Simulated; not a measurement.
# MoWSe4: the cost of one run

Method: DFT PBE, scalar-relativistic, plane waves, PAW.

### Step 1. The structure to begin with

It takes space group P-6m2 (No. 187, hexagonal). The conventional cell has a = 3.321 Å, b = 3.321 Å, c = 15.173 Å, α = 90.00°, β = 90.00°, γ = 120.00°. Around Mo (site symmetry -6m2) lie 6 Se at 2.54 Å. W (site symmetry -6m2) has 6 Se at 2.55 Å as nearest neighbours. Se (site symmetry 3m) has 3 W at 2.55 Å as nearest neighbours. Around Se (site symmetry 3m) lie 3 Mo at 2.54 Å.

Structure file:

```
CELL_PARAMETERS angstrom
3.32076 0.00000 0.00000
-1.66038 2.87586 0.00000
0.00000 0.00000 15.17297
ATOMIC_POSITIONS crystal
Mo 0.00000 0.00000 0.50000
W 0.33333 0.66667 0.00000
Se 0.00000 0.00000 0.11061
Se 0.33333 0.66667 0.39001
Se 0.33333 0.66667 0.60999
Se 0.00000 0.00000 0.88939
```

At a tolerance of 0.02 Å it has space group P-6m2 (No. 187); it has 24.15 Å³/atom, an uncorrected energy of -0.62 eV/atom over the elements.

### Step 2. Electronic structure at the relaxed geometry

File input.yaml:

```yaml
crystal:
  lattice:
    - [3.3207568457, 0.0, 0.0]
    - [-1.6603784228, 2.8758597882, 0.0]
    - [0.0, 0.0, 15.1729733014]
  atoms:
    - { symbol: Mo, position: [0.0, 0.0, 0.5] }
    - { symbol: W, position: [0.3333333333, 0.6666666667, 0.0] }
    - { symbol: Se, position: [0.0, 0.0, 0.1106115406] }
    - { symbol: Se, position: [0.3333333333, 0.6666666667, 0.390014109] }
    - { symbol: Se, position: [0.3333333333, 0.6666666667, 0.609985891] }
    - { symbol: Se, position: [0.0, 0.0, 0.8893884594] }
basis:
  ecutwfc: 420
kpoints:
  mp_grid: { grid: [12, 12, 2] }
  band_path:
    path:
      - [[0.0, 0.0, 0.0], [0.5, 0.0, 0.0], [0.33333333, 0.33333333, 0.0], [0.0, 0.0, 0.0], [0.0, 0.0, 0.5], [0.5, 0.0, 0.5], [0.33333333, 0.33333333, 0.5], [0.0, 0.0, 0.5]]
      - [[0.5, 0.0, 0.5], [0.5, 0.0, 0.0]]
      - [[0.33333333, 0.33333333, 0.5], [0.33333333, 0.33333333, 0.0]]
    npoints: 14
hamiltonian:
  xc: pbe
scf:
  occupations: { method: gaussian, width: 0.02 }
  n_extra_bands: 15
output:
  forces: true
  stress: true
  eigenvalues: true
  populations: true
  dos: { projected: true, de: 0.02, nscf_kmesh: { grid: [18, 18, 3] } }
  bader: true
  write_density: true
  write_potential: true
  elf: true
  volumetric_format: npy
```

The run is started by

```bash
> dft run input.yaml --threads 1 --pin off --max-ram 2560MiB --backend cpu --events-out ev --progress --plain --runs-dir out
```

Q: Estimate wall time and peak memory on 1 thread of Arm Neoverse V2, shared host.

About 3.6 min, with a peak of 0.85 GiB.
